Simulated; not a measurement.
# SrAg4Sb2: from bands to localised orbitals, part 4 of 4

Aim: build maximally localised Wannier functions for SrAg4Sb2 from several sets of trial orbitals, and check spreads and centres, and how well the models interpolate the bands. Plan: PBE, anion s p, 4×4×4; PBE, anion s p, 6×6×6; PBE, anion p, 4×4×4; PBE, metal d and anion p, 4×4×4; PBE, metal d, 4×4×4; r2SCAN, anion s p, 4×4×4 (level, trial orbitals, Wannier mesh).

Plane waves, PAW; no spin-orbit coupling unless a run is so named. The steps go on from the part before.

### 6 PBE, metal d, 4×4×4

input.yaml reads:

```yaml
crystal:
  lattice:
    - [2.3731705677, 1.3701506661, 8.4473733511]
    - [-2.3731705677, 1.3701506661, 8.4473733511]
    - [0.0, -2.7403013322, 8.4473733511]
  atoms:
    - { symbol: Sr, position: [0.0, 0.0, 0.0] }
    - { symbol: Ag, position: [0.143106165, 0.143106165, 0.143106165] }
    - { symbol: Ag, position: [0.856893835, 0.856893835, 0.856893835] }
    - { symbol: Ag, position: [0.4360015783, 0.4360015783, 0.4360015783] }
    - { symbol: Ag, position: [0.5639984217, 0.5639984217, 0.5639984217] }
    - { symbol: Sb, position: [0.2550134506, 0.2550134506, 0.2550134506] }
    - { symbol: Sb, position: [0.7449865494, 0.7449865494, 0.7449865494] }
kpoints:
  mp_grid: { grid: [6, 6, 6] }
  band_path:
    path:
      - [[0.0, 0.0, 0.0], [0.5, 0.5, 0.5], [0.8157944469477, 0.1842055530523, 0.5]]
      - [[0.5, -0.1842055530523, 0.1842055530523], [0.5, 1.085022704804e-16, 2.404230417246e-16], [0.0, 0.0, 0.0], [0.3421027765262, -0.3421027765262, 1.310552277253e-17]]
      - [[0.6578972234738, -2.379827186485e-17, 0.3421027765262], [0.5, -2.725492925185e-16, 0.5], [0.0, 0.0, 0.0]]
    npoints: 10
hamiltonian:
  xc: pbe
scf:
  occupations: { method: fermi_dirac, width: 0.02 }
  n_extra_bands: 6
output:
  forces: false
  stress: false
  eigenvalues: true
  wannier:
    kmesh: [4, 4, 4]
    projections: [{ species: Ag, l: d, shell: 4 }]
    minimise: true
    write_hr: true
    conv_tol: 1.0e-08
    max_iter: 3000
  write_density: true
  write_potential: true
  elf: true
  volumetric_format: npy
```

The run is started by

```sh
$ dft run input.yaml --threads 4 --pin off --max-ram 5529MiB --backend cpu --events-out ev --progress --plain --runs-dir out
```

Log:

```text
Warning: RAYON_NUM_THREADS=4 ignored (pool sized by the plan → 4); use --threads N
basis.fft_grid_basis auto: the FFT boxes are laid along the combinations [[1, -1, 0], [0, 1, 0], [0, -1, 1]] of the cell's own vectors, 4.746, 8.881 and 4.746 Å long. The dense box has 32×60×32 points. Along the cell's own vectors, as sized, it would have 60×60×60, 3.52 times as many. Of the 12 symmetry operations that the crystal satisfies within crystal.symmetry.tolerance (time reversal apart; of a slab, those that keep its plane) the dense box along the cell's own vectors carries 12, and the one as laid loses 8 of those. basis.fft_grid_basis: typed keeps the cell's own vectors: state it where this run's energies or levels are differenced outside the engine with another run's, or held beside a run that keeps those vectors. Those combinations have planes normal to reciprocal vector 3, as the cell's own vectors have. Each planar average written beside output.write_density, output.write_potential has a row for each plane of the box: 32. The volumetric files lie along those combinations, not along the cell's own vectors: a cube or XSF file states them, and fields.json those of NumPy files.
scf.n_extra_bands = 6 over 58 filled bands (N_el = 116.0): the run solves 64 bands
Engine: dft, x86_64-unknown-linux-gnu
Pseudopotentials: kind: paw
Pseudopotential: Sr, paw, valence charge 10, recommended cutoff 420 eV (normal), Sr.paw
Pseudopotential: Ag, paw, valence charge 19, recommended cutoff 420 eV (normal), Ag.paw
Pseudopotential: Sb, paw, valence charge 15, recommended cutoff 420 eV (normal), Sb.paw
Functional definition: PBE
  parameter kappa = 0.804
  parameter beta = 0.06672455060314922
  exchange = pbe_x(kappa = kappa, mu = beta*pi^2/3)
  correlation = pbe_c(beta = beta)
Crystal: 7 atoms, lattice volume = 164.805 Å³
Basis set: ecut = 420 eV, 3179 PW (Γ), FFT grids on a1−a2, a2, −a2+a3
Bands: 64, of which v1, the nominal top of the filled ones, is band 58 counted from 1 (57 counted from 0)
Symmetry: 12 space group operations
Space group: R-3m (ITA 166), of the structure as read, at distance tolerance 5.5e-5 Å
k-points: 32 of 216
Non-local potential: Sr, projectors of the file, l = 0: 3, l = 1: 2, l = 2: 2
Non-local potential: Ag, projectors of the file, l = 0: 3, l = 1: 2, l = 2: 2, l = 3: 1
Non-local potential: Sb, projectors of the file, l = 0: 2, l = 1: 2, l = 2: 2, l = 3: 2
PAW form: soft (Blöchl's): semilocal exchange-correlation on the pseudo side does not see the compensation charge
PAW one-centre angular grid: Sr, 110 points (default); XC on 64 Gauss nodes
PAW one-centre angular grid: Ag, 590 points (default); XC on 64 Gauss nodes
PAW one-centre angular grid: Sb, 590 points (default); XC on 64 Gauss nodes
Initial density: superposition of atomic densities (neutral atoms: chi_scale 0, normalization atom), corrected by the library's trained network
Initial wavefunctions: pseudopotential atomic-orbital guess
Functional: x = pbe(κ = 0.804, μ = 0.2195149727645171), c = pbe(β = 0.06672455060314922)
SCF iter   1: F=—  HF=-46877.551588 eV  |F-HF|=—  |Δ(HF+E_count)|=         —  Δρ=1.84e-3  dr2=1.56e-2  ethr=1.77e-3  ⟨swp⟩=7.1  Hψ=8742  notcnv=0
preconditioner: auto → Kerker (q_TF=auto, 2.573 Å⁻¹)  [metal: Δε(μ)=0.021 eV  Ē_g=8.237 eV  σ=0.020 eV  W_gap=0.25  n_scr=42 (ndim 8)  ℏωp=22.8 eV  f_vac=0.001  D(μ)=2.83/eV (n_scr^D=16)]
SCF iter   2: F=—  HF=-46877.554385 eV  |F-HF|=—  |Δ(HF+E_count)|=   2.80e-3  Δρ=1.03e-3  dr2=3.86e-3  ethr=1.35e-5  ⟨swp⟩=2.4  Hψ=3673  notcnv=0  defer=21
SCF iter   3: F=—  HF=-46877.554073 eV  |F-HF|=—  |Δ(HF+E_count)|=   3.12e-4  Δρ=5.34e-4  dr2=1.42e-3  ethr=3.33e-6  ⟨swp⟩=2.8  Hψ=3205  notcnv=0  defer=21
SCF iter   4: F=—  HF=-46877.553821 eV  |F-HF|=—  |Δ(HF+E_count)|=   2.51e-4  Δρ=1.76e-4  dr2=1.60e-4  ethr=1.22e-6  ⟨swp⟩=2.0  Hψ=2858  notcnv=0  defer=21
SCF iter   5: F=—  HF=-46877.553810 eV  |F-HF|=—  |Δ(HF+E_count)|=   1.08e-5  Δρ=1.04e-4  dr2=5.35e-5  ethr=1.38e-7  ⟨swp⟩=2.7  Hψ=3235  notcnv=0  defer=21
SCF iter   6: F=—  HF=-46877.553790 eV  |F-HF|=—  |Δ(HF+E_count)|=   2.03e-5  Δρ=3.34e-5  dr2=1.20e-5  ethr=4.62e-8  ⟨swp⟩=2.0  Hψ=2138  notcnv=0  defer=21
SCF iter   7: F=—  HF=-46877.553789 eV  |F-HF|=—  |Δ(HF+E_count)|=   1.13e-6  Δρ=1.64e-5  dr2=4.37e-6  ethr=1.03e-8  ⟨swp⟩=2.0  Hψ=2133  notcnv=0  defer=21
SCF iter   8: F=—  HF=-46877.553789 eV  |F-HF|=—  |Δ(HF+E_count)|=   3.19e-7  Δρ=1.14e-5  dr2=1.83e-6  ethr=3.77e-9  ⟨swp⟩=1.8  Hψ=2067  notcnv=0  defer=21
SCF iter   9: F=—  HF=-46877.553788 eV  |F-HF|=—  |Δ(HF+E_count)|=   2.15e-7  Δρ=5.38e-6  dr2=4.55e-7  ethr=1.58e-9  ⟨swp⟩=2.0  Hψ=2125  notcnv=0  defer=21
SCF iter  10: F=-46877.553788 eV  HF=-46877.553788 eV  |F-HF|=5.56e-9  |Δ(HF+E_count)|=   7.30e-8  Δρ=2.30e-6  dr2=1.45e-8  ethr=8.62e-11  ⟨swp⟩=6.6  Hψ=6091  notcnv=0
SCF 1 converged in 10 iterations: F = -46877.553788 eV  dr2 = 1.45e-8
NSCF: frozen V_eff on 73 k-points
NSCF: frozen V_eff on 16 k-points
the Wannier pass solved 16 of the 64 points of its mesh, and has the states at the others by symmetry: states obtained by the crystal's operations at points that were solved too leave a residual of 5.06e-13 eV (read by the count's bands and the next), within 8.33e-6 eV
SCF converged after 10 iterations
Free energy (F): -46877.553788 eV
Harris-Foulkes:  -46877.553788 eV  (|F-HF|=5.56e-9)
Internal energy: -46877.550277 eV  (E = F + TS)
E sigma→0 (E₀):  -46877.552033 eV
Entropy (-TS):   -0.003511 eV (-0.502 meV/atom)
Fermi energy:    12.783416 eV
--- Per-component energies (eV) ---
  E_band       = -1612.296084
  E_kinetic    = 2769.899401
  E_local      = -18013.209958  (includes V_loc(G=0)·N_el)
  E_nonlocal   = 1249.696401
  E_hartree    = 8179.343533
  E_xc         = -1189.725444
  E_vxc        = -1294.400585  (∫ρ·V_xc dr)
  E_paw        = -27457.817060  (= ΣΔE_a)
  E_vpaw       = -2682.965534  (= ΣTr[D̂ρ^β])
  E_aug_tail   = 0.001267  (compensation charges beyond the density's cutoff)
  E_ewald      = -12415.738417
  E_smearing   = -0.003511  (= −TS)
  E_closure    = -0.000000  (closes the sum)
  Σ components = -46877.553788   (vs F -46877.553788, Δ=0.00e0)
--- Band table (eV; the first three rows and the last of 32) ---
  k-point 0: bands = ["-79.5773", "-79.5768", "-79.4416", "-79.4365", "-43.0810", "-43.0810", "-43.0801", "-43.0801", "-43.0264", "-43.0168", "-42.9588", "-42.9511", "-42.9263", "-42.9263", "-42.8945", "-42.8945", "-23.0172", "-16.0836", "-16.0834", "-16.0817", "-16.0817", "-16.0815", "-16.0815", "-16.0666", "-16.0666", "-16.0663", "-16.0663", "-5.0917", "-5.0297", "-5.0297", "2.2006", "2.8644", "6.7981", "6.7981", "7.1719", "7.1719", "7.2781", "7.3238", "7.3238", "7.4218", "7.4218", "7.5832", "7.6329", "8.2002", "8.2002", "8.4024", "8.4845", "8.5733", "8.5733", "8.7318", "8.7318", "8.9108", "8.9108", "11.8724", "12.3717", "12.3717", "12.8058", "13.2414", "13.2414", "13.7612", "14.2172", "15.1139", "15.1139", "16.3543"]
  k-point 1: bands = ["-79.5773", "-79.5768", "-79.4413", "-79.4368", "-43.0815", "-43.0810", "-43.0801", "-43.0798", "-43.0268", "-43.0171", "-42.9584", "-42.9525", "-42.9264", "-42.9233", "-42.8960", "-42.8939", "-23.0166", "-16.0834", "-16.0833", "-16.0819", "-16.0817", "-16.0817", "-16.0814", "-16.0667", "-16.0665", "-16.0665", "-16.0662", "-5.0855", "-5.0497", "-5.0338", "2.3780", "2.9294", "6.7192", "6.8980", "6.9557", "7.1591", "7.2016", "7.3543", "7.4497", "7.5314", "7.6036", "7.6339", "7.8618", "8.1583", "8.2420", "8.3968", "8.4442", "8.5436", "8.6117", "8.6826", "8.7368", "8.7830", "8.8349", "10.9587", "11.4307", "12.0315", "12.3340", "12.6142", "13.7574", "14.1000", "14.2291", "15.3098", "15.5487", "15.6979"]
  k-point 2: bands = ["-79.5772", "-79.5768", "-79.4406", "-79.4376", "-43.0823", "-43.0805", "-43.0802", "-43.0798", "-43.0278", "-43.0176", "-42.9579", "-42.9543", "-42.9267", "-42.9180", "-42.8993", "-42.8927", "-23.0154", "-16.0832", "-16.0830", "-16.0822", "-16.0818", "-16.0817", "-16.0813", "-16.0668", "-16.0667", "-16.0662", "-16.0658", "-5.0899", "-5.0723", "-5.0419", "2.7759", "3.0729", "6.6539", "6.9154", "7.1250", "7.1271", "7.1937", "7.3722", "7.5427", "7.6545", "7.7285", "7.7490", "7.8223", "8.1303", "8.2244", "8.4107", "8.4623", "8.4695", "8.5654", "8.6467", "8.6791", "8.7685", "9.2253", "9.7615", "10.1295", "11.0227", "11.3844", "12.2069", "13.6503", "14.1870", "14.4620", "15.5522", "15.8810", "16.3934"]
  k-point 31: bands = ["-79.5773", "-79.5768", "-79.4416", "-79.4365", "-43.0810", "-43.0810", "-43.0801", "-43.0801", "-43.0264", "-43.0168", "-42.9588", "-42.9511", "-42.9263", "-42.9263", "-42.8945", "-42.8945", "-23.0172", "-16.0838", "-16.0833", "-16.0817", "-16.0817", "-16.0815", "-16.0815", "-16.0667", "-16.0667", "-16.0663", "-16.0663", "-5.0924", "-5.0297", "-5.0297", "2.4569", "2.5605", "6.7746", "6.7746", "7.2060", "7.2060", "7.2852", "7.3115", "7.3115", "7.4226", "7.4226", "7.4302", "8.0569", "8.1756", "8.2300", "8.2300", "8.5522", "8.5522", "8.7333", "8.7333", "8.7852", "8.9020", "8.9020", "10.8475", "12.4296", "12.4296", "13.1424", "13.1424", "13.1489", "13.6535", "15.1291", "15.1291", "15.4782", "16.1219"]
Wannier search: line search 1 of at most 3000: gauge-dependent spread (as the search counts it) 2.1854044 Å², largest recent change 1.6e-1 Å² and fall left 2.2e-4 Å² against conv_tol 1.0e-8 Å², 0 stops escaped
WARN: <dir> 726 periodic images of 684 elements of H(R) lie 4.88e-4 to 1.95e-3 Å beyond their element's nearest image, near the 9.77e-4 Å window within which an element is shared among its images; whether they share it moves the interpolated H(k) by 5.2e-2 eV (Frobenius norm, root mean square over the Brillouin zone); at the model's own mesh points H(k) does not change
```

Run time: 29 s. Hardware: 4 threads of AMD EPYC 7R43 (Zen 3), shared host; peak memory 0.86 GiB.

wannier.win names the bands that the functions span: combinations of 33-54 (counted from 1; 58 are filled by count, though the bands overlap). Combinations are drawn from entangled bands, so such a model needn't follow any one band.

The head of wannier.spreads.toml:

```toml
omega_i_ang2 = 30.92140180400915
omega_d_ang2 = 0.12085868571656924
omega_od_ang2 = 2.0185029572376383
omega_total_ang2 = 33.06076344696336
least_projectability = 0.6183235749887191
b_vectors_match_mmn = true
n_iter = 47
converged = true
rejected_fitted_steps = 1
```

The functions (centres in Å, on-site energies from the highest level of the last filled band):

```
 n       x       y       z  spread (Å²)  on-site (eV)  nearest atoms  distance (Å)
 1   0.000   0.001   3.786        1.849        -5.286            Ag2          0.16
 2   0.000   0.029   3.625        1.607        -5.253            Ag2          0.03
 3   0.000  -0.030   3.625        1.608        -5.254            Ag2          0.03
 4   0.000   0.000   3.595        1.716        -5.282            Ag2          0.03
 5   0.000   0.000   3.595        1.716        -5.282            Ag2          0.03
 6   0.000  -0.001  21.556        1.849        -5.286            Ag3          0.16
 7   0.000  -0.029  21.717        1.607        -5.253            Ag3          0.03
 8   0.000   0.030  21.717        1.608        -5.254            Ag3          0.03
 9   0.000   0.000  21.747        1.716        -5.282            Ag3          0.03
10   0.000   0.000  21.747        1.716        -5.282            Ag3          0.03
11   0.023  -0.013  11.031        1.320        -5.271            Ag4          0.03
12  -0.023  -0.013  11.031        1.320        -5.271            Ag4          0.03
13   0.000   0.026  11.031        1.320        -5.271            Ag4          0.03
14   0.000   0.000  11.054        2.037        -5.577            Ag4          0.00
15   0.000   0.000  11.054        2.037        -5.577            Ag4          0.00
16   0.023   0.013  14.311        1.320        -5.271            Ag5          0.03
17  -0.023   0.013  14.311        1.320        -5.271            Ag5          0.03
18   0.000  -0.026  14.311        1.320        -5.271            Ag5          0.03
19   0.000   0.000  14.288        2.037        -5.577            Ag5          0.00
20   0.000   0.000  14.288        2.037        -5.577            Ag5          0.00
```

The largest hoppings ⟨m, 0|H|n, R⟩, one of each Hermitian pair (moduli):

```
 m   n      R  distance (Å)  |t| (eV)
 8  18  0 0 1          2.98     0.240
13   3  0 0 1          2.98     0.240
 7  16  1 0 0          2.97     0.210
11   2  0 1 0          2.97     0.210
12   2  1 0 0          2.97     0.209
 7  17  0 1 0          2.97     0.209
10   4  1 0 1          3.01     0.172
10   4  0 1 1          3.01     0.172
 9   5  1 0 1          3.01     0.172
 9   5  0 1 1          3.01     0.172
 9   5  1 1 0          3.01     0.171
10   4  1 1 0          3.01     0.171
10  19  0 1 0          2.91     0.170
14   5  1 0 0          2.91     0.170
```

Interpolated bands at the corners of the path, eV from the highest level of the last filled band (the lowest 12 left out):

```
point    e13    e14    e15    e16    e17    e18    e19    e20
    Γ  -4.84  -4.81  -4.67  -4.67  -4.51  -4.51  -4.33  -4.33
    T  -5.01  -5.01  -4.69  -4.69  -4.51  -4.51  -4.34  -4.34
  H_2  -5.04  -4.90  -4.86  -4.73  -4.70  -4.68  -4.64  -4.39
  H_0  -5.00  -4.90  -4.85  -4.74  -4.70  -4.68  -4.64  -4.39
    L  -5.09  -5.00  -4.76  -4.69  -4.59  -4.58  -4.55  -4.29
    Γ  -4.84  -4.81  -4.67  -4.67  -4.51  -4.51  -4.33  -4.33
  S_0  -5.02  -4.91  -4.87  -4.74  -4.70  -4.67  -4.65  -4.39
  S_2  -5.04  -4.91  -4.87  -4.73  -4.70  -4.68  -4.65  -4.39
    F  -5.00  -4.78  -4.69  -4.65  -4.60  -4.57  -4.57  -4.29
    Γ  -4.84  -4.81  -4.67  -4.67  -4.51  -4.51  -4.33  -4.33
```

Along the path each interpolated band stays within 0.15, 0.08, 0.08, 0.15, 0.13, 0.09, 0.05, 0.05, 0.04, 0.22, 0.14, 0.14 and so on, 0.13 at most for the rest, eV of the nearest computed level, from the lowest band up.

### 7 r2SCAN, anion s p, 4×4×4

Changes to input.yaml since step 6:

```diff
@@ -22,3 +22,3 @@
 hamiltonian:
-  xc: pbe
+  xc: r2scan
 scf:
@@ -32,3 +32,3 @@
     kmesh: [4, 4, 4]
-    projections: [{ species: Ag, l: d, shell: 4 }]
+    projections: [{ species: Sb, l: s, shell: 5 }, { species: Sb, l: p, shell: 5 }]
     minimise: true
@@ -37,5 +37 @@
     max_iter: 3000
-  write_density: true
-  write_potential: true
-  elf: true
-  volumetric_format: npy
```

The run is started by

```sh
$ dft run input.yaml --threads 4 --pin off --max-ram 5529MiB --backend cpu --events-out ev --progress --plain --runs-dir out
```

Log, shortened:

```text
Warning: RAYON_NUM_THREADS=4 ignored (pool sized by the plan → 4); use --threads N
[...]
scf.n_extra_bands = 6 over 58 filled bands (N_el = 116.0): the run solves 64 bands
[...]
Pseudopotentials: kind: paw
Pseudopotential: Sr, paw, valence charge 10, recommended cutoff 500 eV (meta_gga), Sr.paw
Pseudopotential: Ag, paw, valence charge 19, recommended cutoff 500 eV (meta_gga), Ag.paw
[...]
SCF converged after 10 iterations
Free energy (F): -46971.668257 eV
[...]
E sigma→0 (E₀):  -46971.667083 eV
Entropy (-TS):   -0.002348 eV (-0.335 meV/atom)
Fermi energy:    12.864099 eV
[...]
--- Band table (eV; the first three rows and the last of 32) ---
[...]
Wannier search: line search 1 of at most 3000: gauge-dependent spread (as the search counts it) 4.6447923 Å², largest recent change 1.2e0 Å² and fall left 2.8e-2 Å² against conv_tol 1.0e-8 Å², 0 stops escaped
```

Run time: 45 s. Hardware: 4 threads of AMD EPYC 7R43 (Zen 3), shared host; peak memory 1.1 GiB.

wannier.win names the bands that the functions span: 31-32, combinations of 33-59 (counted from 1; 58 are filled by count, though the bands overlap). Combinations are drawn from entangled bands, so such a model needn't follow any one band.

The head of wannier.spreads.toml:

```toml
omega_i_ang2 = 40.272389982764196
omega_d_ang2 = 0.15866739182959871
omega_od_ang2 = 3.0838790650703216
omega_total_ang2 = 43.51493643966412
least_projectability = 0.6063264192023055
b_vectors_match_mmn = true
n_iter = 32
converged = true
rejected_fitted_steps = 0
```

The functions (centres in Å, on-site energies from the highest level of the last filled band):

```
n       x       y       z  spread (Å²)  on-site (eV)  nearest atoms  distance (Å)
1   0.000   0.000   6.686        5.595        -5.867            Sb6          0.22
2   0.000   0.000  18.656        5.595        -5.867            Sb7          0.22
3   0.563  -0.325   5.893        5.387        -4.344            Sb6          0.86
4  -0.563  -0.325   5.893        5.387        -4.344            Sb6          0.86
5   0.000   0.650   5.893        5.387        -4.344            Sb6          0.86
6  -0.563   0.325  19.449        5.387        -4.344            Sb7          0.86
7   0.563   0.325  19.449        5.387        -4.344            Sb7          0.86
8   0.000  -0.650  19.449        5.387        -4.344            Sb7          0.86
```

Along the path each interpolated band stays within 0.01, 0.02, 0.21, 0.31, 0.29, 0.21, 0.22, 0.09 eV of the nearest computed level, from the lowest band up.

### 8 Comparison

```
                            run  functions  total spread (Å²)  invariant part (Å²)  mean spread (Å²)  largest miss of a band (eV)  time
          PBE, anion s p, 4×4×4          8             45.296               41.833             5.662                         0.34  45 s
          PBE, anion s p, 6×6×6          8             56.458               52.854             7.057                         0.30  49 s
            PBE, anion p, 4×4×4          6             42.557               40.933             7.093                         0.31  29 s
PBE, metal d and anion p, 4×4×4         26             45.200               41.258             1.738                         0.27  39 s
            PBE, metal d, 4×4×4         20             33.061               30.921             1.653                         0.22  29 s
       r2SCAN, anion s p, 4×4×4          8             43.515               40.272             5.439                         0.31  45 s
```

### 9 Results

What follows sums up all 4 parts.

```
                                     quantity                                 value
          total spread, PBE, anion s p, 4×4×4             45.30 Å² over 8 functions
          total spread, PBE, anion s p, 6×6×6             56.46 Å² over 8 functions
            total spread, PBE, anion p, 4×4×4             42.56 Å² over 6 functions
total spread, PBE, metal d and anion p, 4×4×4            45.20 Å² over 26 functions
            total spread, PBE, metal d, 4×4×4            33.06 Å² over 20 functions
       total spread, r2SCAN, anion s p, 4×4×4             43.51 Å² over 8 functions
                     centres of the first set  0.22 to 0.87 Å from the nearest atom
```

With PBE, anion s p, 4×4×4 the 8 functions move off the atoms, with a mean spread of 5.66 Å²; 92 % of the total is gauge invariant. The total spread goes from 45.30 Å² on 4×4×4 to 56.46 Å² on 6×6×6: finite differences in k understate it on coarse meshes, while the largest miss of a band goes from 0.34 to 0.30 eV. On one set and mesh the functional gives 45.30 (PBE), 43.51 (r2SCAN) Å².
